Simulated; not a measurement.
# Molecular dynamics of BaTaS3

The input (input.yaml):

```yaml
accuracy: low
crystal:
  lattice:
    - [6.846, 0.0, 0.0]
    - [-3.423, 5.92881, 0.0]
    - [0.0, 0.0, 11.488]
  atoms:
    - { symbol: Ba, position: [0.3333333, 0.6666667, 0.375] }
    - { symbol: Ba, position: [0.6666667, 0.3333333, 0.125] }
    - { symbol: Ta, position: [0.0, 0.0, 0.0] }
    - { symbol: Ta, position: [0.0, 0.0, 0.25] }
    - { symbol: S, position: [0.1686, 0.3372, 0.125] }
    - { symbol: S, position: [0.8314, 0.1686, 0.375] }
    - { symbol: S, position: [0.6628, 0.8314, 0.125] }
    - { symbol: S, position: [0.8314, 0.6628, 0.375] }
    - { symbol: S, position: [0.1686, 0.8314, 0.125] }
    - { symbol: S, position: [0.3372, 0.1686, 0.375] }
    - { symbol: Ba, position: [0.3333333, 0.6666667, 0.875] }
    - { symbol: Ba, position: [0.6666667, 0.3333333, 0.625] }
    - { symbol: Ta, position: [0.0, 0.0, 0.5] }
    - { symbol: Ta, position: [0.0, 0.0, 0.75] }
    - { symbol: S, position: [0.1686, 0.3372, 0.625] }
    - { symbol: S, position: [0.8314, 0.1686, 0.875] }
    - { symbol: S, position: [0.6628, 0.8314, 0.625] }
    - { symbol: S, position: [0.8314, 0.6628, 0.875] }
    - { symbol: S, position: [0.1686, 0.8314, 0.625] }
    - { symbol: S, position: [0.3372, 0.1686, 0.875] }
basis:
  ecutwfc: 420.0
kpoints:
  mp_grid: { grid: [2, 2, 1] }
hamiltonian:
  xc: pbe
scf:
  occupations: { method: fermi_dirac, width: 0.17 }
  lower_state_search: "off"
md:
  timestep: 2
  n_steps: 200
  ensemble: nvt_langevin
  temperature: 2000.0
  initial_velocities: maxwell_boltzmann
  seed: 549928
  friction: 0.02
```

Command:

```bash
$ dft run input.yaml --threads 2 --pin off --max-ram 5120MiB --backend cpu --events-out ev --progress --plain --runs-dir out
```

It starts from an unrelaxed structure (largest force component 0.48 eV/Å).

Output, in part (step lines):

```
md step     0: t =     0.00 fs  T =  1900.0 K  F+E_penalty+E_count = -74381.65838775 eV  E_kin = 4.911880 eV  (7 SCF iters)
md step     1: t =     2.00 fs  T =  1850.5 K  F+E_penalty+E_count = -74381.62209721 eV  E_kin = 4.783920 eV  (9 SCF iters)
md step     2: t =     4.00 fs  T =  1834.5 K  F+E_penalty+E_count = -74381.53585277 eV  E_kin = 4.742424 eV  (9 SCF iters)
md step     3: t =     6.00 fs  T =  1773.1 K  F+E_penalty+E_count = -74381.41580164 eV  E_kin = 4.583694 eV  (9 SCF iters)
md step     4: t =     8.00 fs  T =  1737.1 K  F+E_penalty+E_count = -74381.27816056 eV  E_kin = 4.490777 eV  (9 SCF iters)
md step     5: t =    10.00 fs  T =  1469.8 K  F+E_penalty+E_count = -74381.12848049 eV  E_kin = 3.799779 eV  (6 SCF iters)
md step     6: t =    12.00 fs  T =  1413.9 K  F+E_penalty+E_count = -74380.97207777 eV  E_kin = 3.655275 eV  (7 SCF iters)
md step     7: t =    14.00 fs  T =  1570.8 K  F+E_penalty+E_count = -74380.80956948 eV  E_kin = 4.060769 eV  (7 SCF iters)
[... lines left out ...]
md step   200: t =   400.00 fs  T =  2198.5 K  F+E_penalty+E_count = -74377.78596097 eV  E_kin = 5.683685 eV  (9 SCF iters)
```

The steps, from the saved trajectory:

```tsv
time (fs)	T (K)	potential energy less start (eV)
0.0	1900	0.000
12.0	1414	0.686
24.0	1286	1.714
36.0	2027	2.618
48.0	1692	3.470
60.0	2164	3.804
72.0	1708	4.082
84.0	1981	3.685
96.0	2366	3.506
108.0	1664	3.511
120.0	1977	2.977
132.0	2106	3.084
144.0	1536	4.017
156.0	1762	4.652
168.0	1602	4.761
180.0	1536	4.340
192.0	1974	3.505
204.0	2147	3.400
216.0	1615	3.966
228.0	1808	4.190
240.0	1910	4.189
252.0	2911	3.740
264.0	2575	4.372
276.0	2321	5.090
288.0	3281	5.225
300.0	3186	5.894
312.0	2831	5.765
324.0	2115	6.635
336.0	2309	6.363
348.0	2129	4.971
360.0	2436	3.768
372.0	2338	3.454
384.0	2345	3.966
396.0	1823	4.088
```

The run went to its last step. The mean temperature of the second half is 19 % above the set value. A run of 0.4 ps of so small a system gives no equilibrium averages. Limits of this set-up: coarse k mesh, low accuracy level.

Mean squared displacements from the first frame to the last, about the centre of mass: Ba 0.13 Å², Ta 0.14 Å², S 0.24 Å².

Last frame:

```xyz
20
Lattice="6.8460 0.0000 0.0000 -3.4230 5.9288 0.0000 0.0000 0.0000 11.4880" Properties=species:S:1:pos:R:3
Ba 0.121 3.561 4.234
Ba 3.450 1.637 1.882
Ta 0.417 0.121 -0.141
Ta -0.214 -0.562 2.783
S -0.166 1.485 1.680
S 5.007 0.401 4.295
S 1.818 4.614 1.050
S 3.737 3.566 4.444
S -1.555 4.924 1.305
S 1.955 0.666 4.416
Ba 0.242 3.851 9.878
Ba 3.723 2.130 7.391
Ta 0.211 0.032 5.853
Ta 0.279 -0.327 8.498
S 0.474 1.940 7.098
S 5.312 0.420 9.616
S 2.107 4.438 7.159
S 4.152 3.711 9.781
S -1.067 5.528 7.427
S 2.109 1.235 10.142
```

Run time: 20 min on 2 threads of Arm Neoverse V1 (shared host), peak memory 1.1 GiB.
